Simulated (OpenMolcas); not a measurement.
# Rh²⁺ among point charges: CASSCF and CASPT2 levels and susceptibility

How does a field of 8 point charges split the states of Rh²⁺, and what χT follows?

Method: state-averaged CASSCF and CASPT2, spin-orbit coupling by RASSI with atomic mean-field integrals. Code: OpenMolcas 26.06.

## (1) The system

```
Species                           : Rh²⁺ (rhodium, Z = 45, 43 electrons)
Basis                             : ANO-RCC-VTZP [7s6p4d2f1g], 68 functions
Scalar Hamiltonian                : DKH2, point nucleus
Inactive shells                   : 1s 2s 2p 3s 3p 3d 4s 4p
Active space                      : 7 electrons in 5 orbitals (4d)
Some configurations of this space : 4d⁷
Orbitals                          : optimised for each spin and parity, averaged over all roots
```

The outer shells:

4d7
```
4d [↑↓][↑↓][↑ ][↑ ][↑ ]
```

The ion sits among 8 point charges of -1.2 e arranged as a cube (Oh), 2.14 Å from the ion.

The work runs as a chain of OpenMolcas steps in one folder; each step below is one input file. Labels, J, g values, rates, χT and fits are worked out afterwards by a script from the matrices that RASSI stores. The input lists half of the charges; inversion (Group=XYZ) makes the rest.

## (2) One- and two-electron integrals

File a.inp:

```
&GATEWAY
Coord
1

Rh 0.0 0.0 0.0
Basis=ANO-RCC-VTZP
Group=XYZ
NoMove
AngMom=0.0 0.0 0.0
AMFI
XField
4 Angstrom 0
1.235530 1.235530 1.235530 -1.200000
1.235530 1.235530 -1.235530 -1.200000
1.235530 -1.235530 1.235530 -1.200000
1.235530 -1.235530 -1.235530 -1.200000
&SEWARD
```

Started as:

```console
> OMP_NUM_THREADS=1 MOLCAS_MEM=1689 MOLCAS_PROJECT=a pymolcas a.inp > a.log
```

The log of the run:

```text
Basis set label: RH.ANO-RCC...7S6P4D2F1G.

      Electronic valence basis set:
      ------------------
      Associated Effective Charge  45.000000 au
      Associated Actual Charge     45.000000 au
      Nuclear Model: Point charge

      Shell  nPrim  nBasis  Cartesian Spherical Contaminant
         s      21       7        X
         p      18       6        X
         d      13       4                 X
         f       6       2                 X
         g       4       1                 X
                  Relativistic Douglas-Kroll-Hess integrals:
                    - DKH order of Hamiltonian: 2
                    - DKH order of Properties : 0
                  Atomic mean-field integrals
```

## (3) Reference wave functions, quartets of even parity, 10 roots

File a.inp:

```
&RASSCF
FileOrb=start.orb
Symmetry=1
Spin=4
nActEl=7 0 0
Inactive=9 9
Ras2=5 0
CIRoot=10 10 1
SDav=10
CIMx=300
Iter=120 100
PrWF=0.3
OrbListing=Nothing
MaxOrb=0
>>> COPY $Project.JobIph JOB001
```

Started as:

```console
> OMP_NUM_THREADS=1 MOLCAS_MEM=1689 MOLCAS_PROJECT=a pymolcas a.inp > a.log
```

start.orb holds the contracted functions of the basis, ordered by shell, or the orbitals of the step before.

The log of the run, cut to the lines that bear on the results:

```text
[...]
      Number of active orbitals                  5
[...]
      Spin quantum number                      1.5
[...]
      Active orbitals                            5   0
[...]
      Number of CSFs                            10
      Number of root(s) required                10
[...]
      Convergence after 10 iterations
[...]
      Natural orbitals and occupation numbers for root  1
      sym 1:   1.000000   1.000000   2.000000   1.000000   2.000000
      Natural orbitals and occupation numbers for root  2
      sym 1:   1.059557   1.059557   1.940443   1.000000   1.940443
      Natural orbitals and occupation numbers for root  3
      sym 1:   1.701747   1.701747   1.000000   1.298253   1.298253
::    RASSCF root number  1 Total energy:  -4784.40832437
::    RASSCF root number  2 Total energy:  -4784.38727970
::    RASSCF root number  3 Total energy:  -4784.38727970
[...]
::    RASSCF root number  7 Total energy:  -4784.37155251
::    RASSCF root number  8 Total energy:  -4784.31973768
::    RASSCF root number  9 Total energy:  -4784.31973768
::    RASSCF root number 10 Total energy:  -4784.31973768
```

## (4) CASSCF: doublets of even parity, 40 roots

File a.inp:

```
&RASSCF
FileOrb=start.orb
Symmetry=1
Spin=2
nActEl=7 0 0
Inactive=9 9
Ras2=5 0
CIRoot=40 40 1
SDav=40
CIMx=300
Iter=120 100
PrWF=0.3
OrbListing=Nothing
MaxOrb=0
>>> COPY $Project.JobIph JOB002
```

Started as:

```console
> OMP_NUM_THREADS=1 MOLCAS_MEM=1689 MOLCAS_PROJECT=a pymolcas a.inp > a.log
```

The log of the run, cut to the lines that bear on the results:

```text
[...]
      Number of active orbitals                  5
[...]
      Spin quantum number                      0.5
[...]
      Active orbitals                            5   0
[...]
      Number of CSFs                            40
      Number of root(s) required                40
[...]
      Convergence after  7 iterations
[...]
      Natural orbitals and occupation numbers for root  1
      sym 1:   1.011630   1.938497   1.039776   1.908835   1.101261
      Natural orbitals and occupation numbers for root  2
      sym 1:   1.062002   1.908835   1.090148   1.938497   1.000517
      Natural orbitals and occupation numbers for root  3
      sym 1:   1.035211   1.907693   1.128672   1.853782   1.074641
::    RASSCF root number  1 Total energy:  -4784.33232362
::    RASSCF root number  2 Total energy:  -4784.33232362
::    RASSCF root number  3 Total energy:  -4784.32889309
[...]
::    RASSCF root number 27 Total energy:  -4784.26870170
::    RASSCF root number 28 Total energy:  -4784.26870170
::    RASSCF root number 29 Total energy:  -4784.23822389
::    RASSCF root number 30 Total energy:  -4784.23689595
```

## (5) State interaction with spin-orbit coupling

File a.inp:

```
&RASSI
NrOfJobIphs=2 10 40
1 2 3 4 5 6 7 8 9 10
1 2 3 4 5 6 7 8 9 10 11 12 13 14 15 16 17 18 19 20 21 22 23 24 25 26 27
28 29 30 31 32 33 34 35 36 37 38 39 40
IphNames
JOB001
JOB002
EJob
SpinOrbit
DIPRint=1.0
SOCoupling=1000.0
Subsets=2
Property=9
'ANGMOM' 1 'ANGMOM' 2 'ANGMOM' 3 'MLTPL  1' 1 'MLTPL  1' 2 'MLTPL  1' 3
'AMFI' 1 'AMFI' 2 'AMFI' 3
SOProperty=3
'ANGMOM' 1 'ANGMOM' 2 'ANGMOM' 3
```

Started as:

```console
> OMP_NUM_THREADS=1 MOLCAS_MEM=1689 MOLCAS_PROJECT=a pymolcas a.inp > a.log
```

The log of the run:

```text
SPIN-FREE ENERGIES:
  (Shifted by EMIN (a.u.) =      -4784.4083243652)

 SF State       Relative EMIN(au)   Rel lowest level(eV)    D:o, cm**(-1)      L_eff

     1             0.0000000000        0.0000000000              0.0000         3.0
     2             0.0210446641        0.5726544845           4618.7699         3.0
     3             0.0210446641        0.5726544845           4618.7699         3.0
     4             0.0210446641        0.5726544845           4618.7699         3.0
     5             0.0367718601        1.0006132879           8070.4904         3.0
     6             0.0367718601        1.0006132879           8070.4904         3.0
     7             0.0367718601        1.0006132879           8070.4904         3.0
    11             0.0760007479        2.0680857057          16680.2361         4.0
    12             0.0760007479        2.0680857057          16680.2361         4.0
    13             0.0794312764        2.1614351428          17433.1501         4.1
    14             0.0794312764        2.1614351428          17433.1501         4.1
    15             0.0794312764        2.1614351428          17433.1501         4.1
    16             0.0882042372        2.4001595662          19358.5924         4.0
     8             0.0885866873        2.4105665641          19442.5305         1.1
     9             0.0885866873        2.4105665641          19442.5305         1.1
    10             0.0885866873        2.4105665641          19442.5305         1.1
    17             0.0903720989        2.4591500895          19834.3831         3.8
    18             0.0903720989        2.4591500895          19834.3831         3.8
    19             0.0903720989        2.4591500895          19834.3831         3.8
    20             0.1030673261        2.8046048192          22620.6634         4.5
    21             0.1030673261        2.8046048192          22620.6634         4.5
    22             0.1030673261        2.8046048192          22620.6634         4.5
    23             0.1035595265        2.8179982741          22728.6889         4.0
    24             0.1035595265        2.8179982741          22728.6889         4.0
    25             0.1035595265        2.8179982741          22728.6889         4.0
    26             0.1127683146        3.0685821651          24749.7843         3.9
    27             0.1127683146        3.0685821651          24749.7843         3.9
    28             0.1163167000        3.1651386503          25528.5649         3.1
    29             0.1163167000        3.1651386503          25528.5649         3.1
    30             0.1163167000        3.1651386503          25528.5649         3.1
    31             0.1227342841        3.3397700103          26937.0618         4.8
    32             0.1227342841        3.3397700103          26937.0618         4.8
    33             0.1227342841        3.3397700103          26937.0618         4.8
    34             0.1257075712        3.4206772729          27589.6228         3.0
    35             0.1257075712        3.4206772729          27589.6228         3.0
    36             0.1257075712        3.4206772729          27589.6228         3.0
    37             0.1396226609        3.7993261549          30643.6320         3.6
    38             0.1396226609        3.7993261549          30643.6320         3.6
    39             0.1701004706        4.6286696069          37332.7381         3.0
    40             0.1714284156        4.6648048298          37624.1883         3.0
Eigenvalues of complex Hamiltonian:
   -----------------------------------
  (Shifted by EMIN (a.u.) =      -4784.4083243652)

 SO State       Relative EMIN(au)   Rel lowest level(eV)    D:o, cm**(-1)     J-value

     1            -0.0031208981        0.0000000000              0.0000         3.1
     2            -0.0031208981        0.0000000000              0.0000         3.4
     3            -0.0031208981        0.0000000000              0.0000         3.4
     4            -0.0031208981        0.0000000000              0.0000         2.9
     5             0.0154166208        0.5044315876           4068.5151         3.7
     6             0.0154166208        0.5044315876           4068.5151         3.1
     7             0.0154166208        0.5044315876           4068.5151         3.4
     8             0.0154166208        0.5044315876           4068.5151         3.3
     9             0.0178876710        0.5716722879           4610.8480         3.2
    10             0.0178876710        0.5716722879           4610.8480         3.2
    11             0.0215448168        0.6711882936           5413.4987         2.6
    12             0.0215448168        0.6711882936           5413.4987         2.6
    13             0.0215448168        0.6711882936           5413.4987         2.5
    14             0.0215448168        0.6711882936           5413.4987         2.5
    15             0.0225256345        0.6978777035           5628.7633         2.6
    16             0.0225256345        0.6978777035           5628.7633         2.6
    17             0.0297083339        0.8933289117           7205.1836         3.2
    18             0.0297083339        0.8933289117           7205.1836         3.2
    19             0.0351839467        1.0423279271           8406.9417         2.6
    20             0.0351839467        1.0423279271           8406.9417         2.5
    21             0.0351839467        1.0423279271           8406.9417         2.7
    22             0.0351839467        1.0423279271           8406.9417         2.7
    23             0.0402742261        1.1808414849           9524.1289         2.1
    24             0.0402742261        1.1808414849           9524.1289         2.1
    25             0.0421886456        1.2329354938           9944.2954         1.6
    26             0.0421886456        1.2329354938           9944.2954         1.5
    27             0.0421886456        1.2329354938           9944.2954         1.8
    28             0.0421886456        1.2329354938           9944.2954         1.8
    29             0.0732542592        2.0782739041          16762.4095         3.1
    30             0.0732542592        2.0782739040          16762.4095         3.9
    31             0.0732542592        2.0782739040          16762.4095         3.9
    32             0.0732542592        2.0782739041          16762.4095         3.1
    33             0.0746757485        2.1169545994          17074.3903         3.5
    34             0.0746757485        2.1169545994          17074.3903         3.5
    35             0.0797240719        2.2543264755          18182.3692         2.5
    36             0.0797240719        2.2543264755          18182.3692         2.5
    37             0.0797240719        2.2543264756          18182.3692         2.6
    38             0.0797240719        2.2543264756          18182.3692         2.6
    39             0.0847336884        2.3906450853          19281.8530         2.4
    40             0.0847336884        2.3906450853          19281.8530         2.5
    41             0.0847336884        2.3906450853          19281.8530         1.8
Weights of the five most important spin-orbit-free states for each spin-orbit state.

 SO State  Total energy (au)           Spin-free states, spin, and weights
 -------------------------------------------------------------------------------------------------------
    1        -0.003121       1 1.5  0.8993    3 1.5  0.0328    2 1.5  0.0290    4 1.5  0.0278   17 0.5  0.0041
    2        -0.003121       1 1.5  0.8993    2 1.5  0.0365    3 1.5  0.0353    4 1.5  0.0179   19 0.5  0.0049
    3        -0.003121       1 1.5  0.8993    4 1.5  0.0385    2 1.5  0.0323    3 1.5  0.0188   19 0.5  0.0043
    4        -0.003121       1 1.5  0.8993    4 1.5  0.0353    3 1.5  0.0326    2 1.5  0.0217   18 0.5  0.0044
    5         0.015417       4 1.5  0.3820    3 1.5  0.3461    2 1.5  0.1258    7 1.5  0.0509    5 1.5  0.0454
    6         0.015417       2 1.5  0.4457    3 1.5  0.2390    4 1.5  0.1691    6 1.5  0.0582    5 1.5  0.0363
    7         0.015417       4 1.5  0.3875    3 1.5  0.3808    2 1.5  0.0856    5 1.5  0.0515    6 1.5  0.0472
    8         0.015417       2 1.5  0.4814    4 1.5  0.1998    3 1.5  0.1726    7 1.5  0.0594    5 1.5  0.0326
    9         0.017888       4 1.5  0.2971    2 1.5  0.2971    3 1.5  0.2971    7 1.5  0.0319    6 1.5  0.0319
   10         0.017888       4 1.5  0.2971    3 1.5  0.2971    2 1.5  0.2971    7 1.5  0.0319    6 1.5  0.0319
   11         0.021545       4 1.5  0.3328    3 1.5  0.3294    2 1.5  0.1432    1 1.5  0.0897    5 1.5  0.0366
   12         0.021545       3 1.5  0.3344    4 1.5  0.3016    2 1.5  0.1694    1 1.5  0.0897    5 1.5  0.0380
```

These steps took 12 s in all on 1 thread of Intel Xeon 6975P-C (Granite Rapids), shared host.

States without spin-orbit coupling:

```
state  degeneracy  E (cm-1)  free-ion L (%)
  4A2           1         0         F (100)
  4T2           3      4619         F (100)
  4T1           3      8070          F (97)
   2E           2     16680          G (76)
  2T1           3     17433          G (70)
  2A1           1     19359         G (100)
  4T1           3     19443          P (97)
  2T2           3     19834          G (89)
  2T2           3     22621          H (78)
  2T1           3     22729          H (56)
   2E           2     24750          H (56)
  2T1           3     25529          P (58)
  2T1           3     26937          H (84)
  2T2           3     27590          D (71)
   2E           2     30644          D (48)
  2A2           1     37333         F (100)
  2T2           3     37624          F (98)
  2T1           3     38814          F (96)
   2E           2     57053         D (100)
  2T2           3     57264          D (98)
```

With spin-orbit coupling:

```csv
E (cm-1),Degeneracy,Label,2S+1,g
0.0,4,Γ8,4,
4069,4,Γ8,4,
4611,2,Γ6,4,0.34 0.34 0.34
5413,4,Γ8,4,
5629,2,Γ7,4,3.60 3.60 3.60
7205,2,Γ6,4,2.29 2.29 2.29
8407,4,Γ8,4,
9524,2,Γ7,4,1.66 1.66 1.66
9944,4,Γ8,4,
16762,4,Γ8,2,
17074,2,Γ6,2,2.66 2.66 2.66
18182,4,Γ8,2,
19282,4,Γ8,4,
19387,2,Γ7,4,2.58 2.58 2.58
19716,4,Γ8,4,
19934,4,Γ8,2,
20352,2,Γ6,2,1.22 1.22 1.22
20891,2,Γ6,2,0.68 0.68 0.68
21198,2,Γ7,2,1.79 1.79 1.79
22768,2,Γ7,2,3.29 3.29 3.29
23053,4,Γ8,2,
23878,4,Γ8,2,
24639,2,Γ6,2,0.02 0.02 0.02
25239,4,Γ8,2,
```

Principal g values are given for doublets only; a zero marks a field direction without first-order Zeeman splitting.

Powder χT (cm³ K/mol): 3.10 at 2 K, 3.11 at 5 K, 3.11 at 10 K, 3.11 at 20 K, 3.12 at 50 K, 3.15 at 100 K, 3.17 at 150 K, 3.19 at 200 K, 3.21 at 250 K, 3.23 at 300 K.

Orbitals of the lowest block (energies include the constant potential of the surroundings):

```csv
shell,space,energy (hartree),mean occupation,⟨r²⟩ (bohr²)
1s,inactive,-855.8738,2.000,0.00140
2s,inactive,-125.7598,2.000,0.0236
2p,inactive,-112.3687,6.000,0.0187
3s,inactive,-22.4722,2.000,0.173
3p,inactive,-17.9414,6.000,0.175
3d,inactive,-10.6789,10.000,0.163
4s,inactive,-2.1240,2.000,1.10
4p,inactive,-0.7435,6.000,1.33
4d,RAS2,,7.000,2.48
```

(Part 1 of 2 ends here.)
